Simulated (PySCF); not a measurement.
# C₄H₉NO₂: NMR shifts at several levels of theory

How much do the NMR shifts of C₄H₉NO₂ (`CC(C)(C)[N+](=O)[O-]`) depend on the level of theory, and what does each level cost?

Computed with PySCF 2.14.0, with density-fitted response routines of our own, on a single molecule in the gas phase. Atoms are numbered from 0 throughout.

**The experiment to reproduce.**

From Pretsch, Buehlmann, Badertscher, Structure Determination of Organic Compounds, 4th ed. (2009), for a solution: ¹³C shift of C1 against TMS 85.2 ppm; ¹³C shift of C0, C2, C3 against TMS 26.9 ppm; ¹H shift of H7, H8, H9, H10, H11 and 4 more against TMS 1.59 ppm.

How close the calculation comes is told below.

## 1. The molecule as given

16 atoms, charge 0, multiplicity 1; geometry from: GFN2-xTB. The atoms were then displaced at random by about 0.01 Å, so the start is not that level's minimum.

Bonds of the start (Å): C0–C1 1.52, C1–C2 1.52, C1–C3 1.53, C1–N4 1.49, N4–O5 1.21, N4–O6 1.20, C0–H7 1.07, C0–H8 1.09, C0–H9 1.11, C2–H10 1.07, C2–H11 1.11, C2–H12 1.07, C3–H13 1.05, C3–H14 1.12, C3–H15 1.09.

## 2. Optimising the geometry at PBE0-D3(BJ)/def2-SVP

What the job is given:

```
{"job": {"xc": "PBE0", "basis": "def2-SVP", "d3": "d3bj", "grid": 1, "shake": 0.01, "kind": "geom"}, "charge": 0, "multiplicity": 1}
C     -0.805650    -0.664160    -1.076620
C     -0.035390     0.019770     0.039080
C      1.096310     0.859240    -0.531100
C      0.490780    -0.986260     1.060190
N     -0.970840     0.979890     0.697550
O     -1.210740     0.841720     1.877750
O     -1.420070     1.858570     0.013800
H     -0.161200    -1.282920    -1.666000
H     -1.641430    -1.230520    -0.654860
H     -1.246550     0.115510    -1.731180
H      0.718650     1.631050    -1.172960
H      1.682980     1.337500     0.286650
H      1.764940     0.237570    -1.097930
H      1.117420    -1.689370     0.593260
H     -0.381310    -1.551350     1.489750
H      0.983050    -0.478640     1.883350
```

The run is started by

```console
OMP_NUM_THREADS=1 python probes_run.py task.json out
```

The driver reads the jobs from task.json and runs them one after another.

The program printed:

```text
step   0  E = -362.29515534  max force = 0.049533
step   1  E = -362.30069000  max force = 0.007026
step   2  E = -362.30079558  max force = 0.004207
step   3  E = -362.30082188  max force = 0.003749
step   4  E = -362.30092304  max force = 0.001218
step   5  E = -362.30093065  max force = 0.001214
step   6  E = -362.30094161  max force = 0.000388
optimisation converged
```

Wall time 39 s (1 thread of Intel Xeon 6975P-C, shared host); peak memory 0.59 GiB.

Along the way:

| step | energy from step 0 (eV) | largest force component (eV/Å) |
| --- | --- | --- |
| 0 | 0.0000 | 2.5471 |
| 1 | -0.1506 | 0.3613 |
| 2 | -0.1535 | 0.2163 |
| 3 | -0.1542 | 0.1928 |
| 4 | -0.1569 | 0.0626 |
| 5 | -0.1572 | 0.0624 |
| 6 | -0.1575 | 0.0200 |

Close pairs (by a distance rule), those that changed most:

| bond | before (Å) | after (Å) | change (Å) |
| --- | --- | --- | --- |
| C3–H13 | 1.051 | 1.100 | +0.049 |
| C1–N4 | 1.493 | 1.537 | +0.043 |
| C0–H7 | 1.070 | 1.100 | +0.029 |
| C3–H14 | 1.124 | 1.098 | -0.027 |
| C2–H10 | 1.073 | 1.098 | +0.025 |
| C2–H12 | 1.075 | 1.100 | +0.025 |
| C2–H11 | 1.114 | 1.100 | -0.014 |
| C3–H15 | 1.085 | 1.098 | +0.013 |

The final coordinates are the input of the step that follows.

| at the end point | value |
| --- | --- |
| point group (found at 0.08 Å tolerance) | Cs |
| rotational constants (GHz, main isotopes) | 3.409, 2.536, 2.140 |
| dipole moment (D) | 3.64 |

## 3. NMR shieldings: wB97X-D/pcSseg-1

What the job is given:

```
{"job": {"kind": "nmr", "xc": "wB97X-D", "basis": "pcSseg-1", "pop": false}, "charge": 0, "multiplicity": 1}
C     -0.806582    -0.900445    -1.160811
C     -0.006146    -0.247145    -0.039761
C      1.136026     0.599307    -0.589581
C      0.477749    -1.261101     0.978664
N     -0.967424     0.732003     0.651968
O     -1.205360     0.571913     1.824517
O     -1.427255     1.612032    -0.038291
H     -0.152626    -1.578544    -1.727833
H     -1.643794    -1.489067    -0.756627
H     -1.206620    -0.139264    -1.843646
H      0.753677     1.366521    -1.275619
H      1.687420     1.094271     0.223885
H      1.837951    -0.047930    -1.135001
H      1.151989    -1.971134     0.477469
H     -0.359446    -1.821376     1.415304
H      1.026234    -0.776541     1.797452
```

Level: GIAO wB97X-D/pcSseg-1 NMR shielding, non-relativistic, gas phase.

The program printed:

```text
coarse grid: 13160 points
cycle   1  E = -362.4752102210  dE =  1.331e+00  |g| = 1.212e+00  |ddm| = 3.420e+00
cycle   2  E = -362.2296784438  dE =  2.455e-01  |g| = 1.807e+00  |ddm| = 1.601e+00
cycle   3  E = -362.7416012287  dE = -5.119e-01  |g| = 6.950e-02  |ddm| = 9.395e-01
cycle   4  E = -362.7424840346  dE = -8.828e-04  |g| = 3.325e-02  |ddm| = 7.191e-02
cycle   5  E = -362.7427333016  dE = -2.493e-04  |g| = 9.209e-03  |ddm| = 3.153e-02
cycle   6  E = -362.7427493666  dE = -1.606e-05  |g| = 6.008e-03  |ddm| = 9.646e-03
cycle   7  E = -362.7427559023  dE = -6.536e-06  |g| = 1.989e-03  |ddm| = 4.936e-03
final grid: 126592 points
cycle   8  E = -362.8066029328  dE = -2.417e-04  |g| = 6.138e-03  |ddm| = 4.405e-02
cycle   9  E = -362.8065999533  dE =  2.979e-06  |g| = 8.375e-03  |ddm| = 1.165e-02
cycle  10  E = -362.8066117885  dE = -1.184e-05  |g| = 1.360e-03  |ddm| = 5.310e-03
cycle  11  E = -362.8066120266  dE = -2.381e-07  |g| = 8.592e-04  |ddm| = 1.438e-03
cycle  12  E = -362.8066121612  dE = -1.346e-07  |g| = 2.412e-04  |ddm| = 6.957e-04
cycle  13  E = -362.8066121713  dE = -1.010e-08  |g| = 4.317e-05  |ddm| = 1.913e-04
cycle  14  E = -362.8066121719  dE = -5.457e-10  |g| = 1.324e-05  |ddm| = 6.862e-05
converged SCF energy = -362.8066121719

GIAO shielding tensors (ppm)
atom      isotropic    diamagn.    paramagn.     s11        s22        s33       span
  0 C      154.080     246.781     -92.702    135.054    143.411    183.774     48.720
  1 C      101.304     247.302    -145.998     71.135     75.214    157.564     86.428
  2 C      154.117     247.230     -93.113    135.357    143.373    183.621     48.264
  3 C      157.116     247.094     -89.978    146.446    146.789    178.114     31.667
  4 N     -174.234     315.541    -489.775   -289.955   -282.508     49.761    339.717
  5 O     -335.594     398.867    -734.461   -752.392   -443.991    189.602    941.994
  6 O     -303.925     400.278    -704.203   -665.845   -451.910    205.981    871.826
  7 H       30.347      30.020       0.328     27.303     28.174     35.566      8.263
  8 H       30.048      29.740       0.308     26.006     28.274     35.864      9.858
  9 H       29.285      29.764      -0.479     25.334     28.012     34.509      9.175
 10 H       29.260      30.071      -0.811     25.322     27.967     34.491      9.169
 11 H       30.061      30.184      -0.122     26.027     28.264     35.892      9.865
 12 H       30.348      30.410      -0.062     27.280     28.203     35.560      8.280
 13 H       30.456      30.118       0.338     26.856     28.831     35.683      8.827
 14 H       29.588      29.991      -0.403     26.348     27.152     35.263      8.915
 15 H       29.663      30.086      -0.423     26.306     27.339     35.343      9.037
```

It took 15 s on 1 thread of Intel Xeon 6975P-C, shared host; peak memory 0.99 GiB.

The references, computed at this level on geometries of the same kind, shield at (ppm): ¹H TMS 31.38, ¹³C TMS 184.5, ¹⁵N NH3 264.0, ¹⁷O H2O 333.2. Their shielding less the atom's gives the shift. The references are single molecules in the gas phase, so shifts against H2O, NH3, PH3, H3PO4 or CFCl3 are not on the usual liquid scales and can be off by tens of ppm. Atoms listed in one row are averaged.

| atoms | environment | σ (ppm) | δ (ppm) | measured |
| --- | --- | --- | --- | --- |
| C1 | fully substituted sp3 carbon bonded to N | 101.3 | 83.2 | 85.2 |
| C0, C2, C3 | methyl carbon | 155.1 | 29.4 | 26.9 |
| H7, H8, H9, H10, H11 and 4 more | hydrogen on a methyl carbon | 29.90 | 1.48 | 1.59 |
| N4 | nitro nitrogen | -174.2 | 438.2 | – |
| O5, O6 | oxygen bonded to N | -319.8 | 652.9 | – |

Measured values: solution, not stated per compound (mostly CDCl3 or CCl4); Pretsch, Buehlmann, Badertscher, Structure Determination of Organic Compounds, 4th ed. (2009), against TMS.

## 4. NMR shieldings: B97-D/pcSseg-1

Same as in step 3 but for these lines:

```diff
@@ -1,2 +1,2 @@
-{"job": {"kind": "nmr", "xc": "wB97X-D", "basis": "pcSseg-1", "pop": false}, "charge": 0, "multiplicity": 1}
+{"job": {"kind": "nmr", "xc": "B97-D", "basis": "pcSseg-1", "pop": false}, "charge": 0, "multiplicity": 1}
 C     -0.806582    -0.900445    -1.160811
```

Method: GIAO B97-D/pcSseg-1 NMR shielding, non-relativistic, gas phase.

The program printed:

```text
coarse grid: 13160 points
cycle   1  E = -362.3065518801  dE =  9.776e-01  |g| = 1.283e+00  |ddm| = 3.519e+00
cycle   2  E = -361.2862949265  dE =  1.020e+00  |g| = 2.755e+00  |ddm| = 2.635e+00
cycle   3  E = -362.5963402246  dE = -1.310e+00  |g| = 2.625e-01  |ddm| = 1.959e+00
cycle   4  E = -362.6047602602  dE = -8.420e-03  |g| = 2.007e-01  |ddm| = 3.765e-01
cycle   5  E = -362.6091180574  dE = -4.358e-03  |g| = 1.537e-01  |ddm| = 2.199e-01
cycle   6  E = -362.6137639555  dE = -4.646e-03  |g| = 2.463e-02  |ddm| = 1.145e-01
cycle   7  E = -362.6138855203  dE = -1.216e-04  |g| = 5.475e-03  |ddm| = 2.420e-02
cycle   8  E = -362.6138922687  dE = -6.748e-06  |g| = 8.759e-04  |ddm| = 6.090e-03
final grid: 126592 points
cycle   9  E = -362.6882585985  dE = -1.193e-04  |g| = 1.126e-02  |ddm| = 4.465e-02
cycle  10  E = -362.6881849438  dE =  7.365e-05  |g| = 2.209e-02  |ddm| = 2.314e-02
cycle  11  E = -362.6882814252  dE = -9.648e-05  |g| = 4.822e-03  |ddm| = 1.657e-02
cycle  12  E = -362.6882846291  dE = -3.204e-06  |g| = 2.133e-03  |ddm| = 4.118e-03
cycle  13  E = -362.6882854995  dE = -8.704e-07  |g| = 4.898e-04  |ddm| = 1.705e-03
cycle  14  E = -362.6882855477  dE = -4.815e-08  |g| = 1.206e-04  |ddm| = 4.415e-04
cycle  15  E = -362.6882855506  dE = -2.954e-09  |g| = 3.307e-05  |ddm| = 1.237e-04
cycle  16  E = -362.6882855509  dE = -2.747e-10  |g| = 6.150e-06  |ddm| = 4.355e-05
converged SCF energy = -362.6882855509

GIAO shielding tensors (ppm)
atom      isotropic    diamagn.    paramagn.     s11        s22        s33       span
  0 C      147.977     246.389     -98.412    128.132    137.297    178.502     50.370
  1 C       96.287     248.340    -152.053     67.281     73.202    148.378     81.097
  2 C      148.038     246.885     -98.847    128.466    137.284    178.365     49.899
  3 C      151.673     246.947     -95.274    140.402    141.455    173.161     32.759
  4 N     -141.757     315.422    -457.180   -234.538   -226.451     35.717    270.254
  5 O     -306.832     398.908    -705.740   -700.782   -396.077    176.364    877.146
  6 O     -279.190     400.330    -679.520   -626.481   -406.154    195.064    821.545
  7 H       30.315      30.087       0.228     27.525     28.278     35.141      7.616
  8 H       29.994      29.881       0.112     26.316     28.347     35.318      9.002
  9 H       29.325      29.981      -0.656     25.723     28.199     34.052      8.328
 10 H       29.302      30.297      -0.995     25.712     28.160     34.034      8.322
 11 H       30.009      30.405      -0.397     26.338     28.341     35.347      9.010
 12 H       30.314      30.488      -0.174     27.500     28.306     35.136      7.636
 13 H       30.418      30.198       0.220     27.093     28.895     35.266      8.173
 14 H       29.647      30.187      -0.540     26.677     27.419     34.845      8.167
 15 H       29.720      30.360      -0.640     26.635     27.598     34.925      8.290
```

Wall time 19 s (1 thread of Intel Xeon 6975P-C, shared host); peak memory 0.93 GiB.

Key values: δ C1 82.9, C0 29.9, N4 402.6, O5 623.4, H7 1.52 ppm (means over like atoms).

## 5. Nuclear shieldings: LC-wPBE/pcSseg-1

Same as in step 4 but for these lines:

```diff
@@ -1,2 +1,2 @@
-{"job": {"kind": "nmr", "xc": "B97-D", "basis": "pcSseg-1", "pop": false}, "charge": 0, "multiplicity": 1}
+{"job": {"kind": "nmr", "xc": "LC-wPBE", "basis": "pcSseg-1", "pop": false}, "charge": 0, "multiplicity": 1}
 C     -0.806582    -0.900445    -1.160811
```

With the program's defaults for keys left out, this is: GIAO LC-wPBE/pcSseg-1 NMR shielding, non-relativistic, gas phase.

The program printed:

```text
coarse grid: 13160 points
cycle   1  E = -362.3473174726  dE =  1.460e+00  |g| = 1.264e+00  |ddm| = 3.412e+00
cycle   2  E = -362.1611154620  dE =  1.862e-01  |g| = 1.766e+00  |ddm| = 1.527e+00
cycle   3  E = -362.6367986374  dE = -4.757e-01  |g| = 6.012e-02  |ddm| = 8.730e-01
cycle   4  E = -362.6376908396  dE = -8.922e-04  |g| = 2.118e-02  |ddm| = 6.880e-02
cycle   5  E = -362.6378149295  dE = -1.241e-04  |g| = 6.791e-03  |ddm| = 2.625e-02
cycle   6  E = -362.6378276330  dE = -1.270e-05  |g| = 4.013e-03  |ddm| = 8.718e-03
cycle   7  E = -362.6378307836  dE = -3.151e-06  |g| = 1.943e-03  |ddm| = 4.025e-03
final grid: 126592 points
cycle   8  E = -362.7129160149  dE = -4.685e-05  |g| = 7.995e-03  |ddm| = 2.669e-02
cycle   9  E = -362.7129113936  dE =  4.621e-06  |g| = 1.011e-02  |ddm| = 1.100e-02
cycle  10  E = -362.7129279741  dE = -1.658e-05  |g| = 1.122e-03  |ddm| = 5.529e-03
cycle  11  E = -362.7129284097  dE = -4.356e-07  |g| = 4.716e-04  |ddm| = 8.879e-04
cycle  12  E = -362.7129282250  dE =  1.847e-07  |g| = 2.308e-04  |ddm| = 4.420e-04
cycle  13  E = -362.7129282348  dE = -9.780e-09  |g| = 2.589e-05  |ddm| = 1.546e-04
cycle  14  E = -362.7129282351  dE = -3.199e-10  |g| = 1.339e-05  |ddm| = 5.141e-05
converged SCF energy = -362.7129282351

GIAO shielding tensors (ppm)
atom      isotropic    diamagn.    paramagn.     s11        s22        s33       span
  0 C      159.273     246.679     -87.406    141.109    148.899    187.811     46.702
  1 C      106.561     247.301    -140.740     75.376     79.910    164.398     89.022
  2 C      159.297     247.141     -87.844    141.400    148.838    187.652     46.252
  3 C      161.848     246.926     -85.078    151.540    151.999    182.004     30.465
  4 N     -168.399     316.044    -484.443   -285.408   -278.107     58.320    343.728
  5 O     -324.274     399.005    -723.279   -740.056   -431.304    198.540    938.596
  6 O     -292.803     400.339    -693.142   -654.610   -438.127    214.328    868.938
  7 H       30.320      29.971       0.349     27.086     28.065     35.809      8.723
  8 H       30.027      29.710       0.317     25.769     28.194     36.118     10.348
  9 H       29.252      29.676      -0.424     25.077     27.900     34.780      9.703
 10 H       29.227      29.990      -0.763     25.065     27.855     34.760      9.695
 11 H       30.041      30.134      -0.093     25.793     28.183     36.148     10.355
 12 H       30.319      30.362      -0.043     27.063     28.093     35.802      8.739
 13 H       30.420      30.057       0.364     26.624     28.718     35.919      9.295
 14 H       29.553      29.933      -0.380     26.141     27.003     35.514      9.373
 15 H       29.627      30.002      -0.374     26.098     27.194     35.590      9.492
```

It took 23 s on 1 thread of Intel Xeon 6975P-C, shared host; peak memory 0.97 GiB.

This run: δ C1 82.0, C0 28.4, N4 436.1, O5 647.3, H7 1.46 ppm (means over like atoms).

(Part 1 of 2 ends here.)
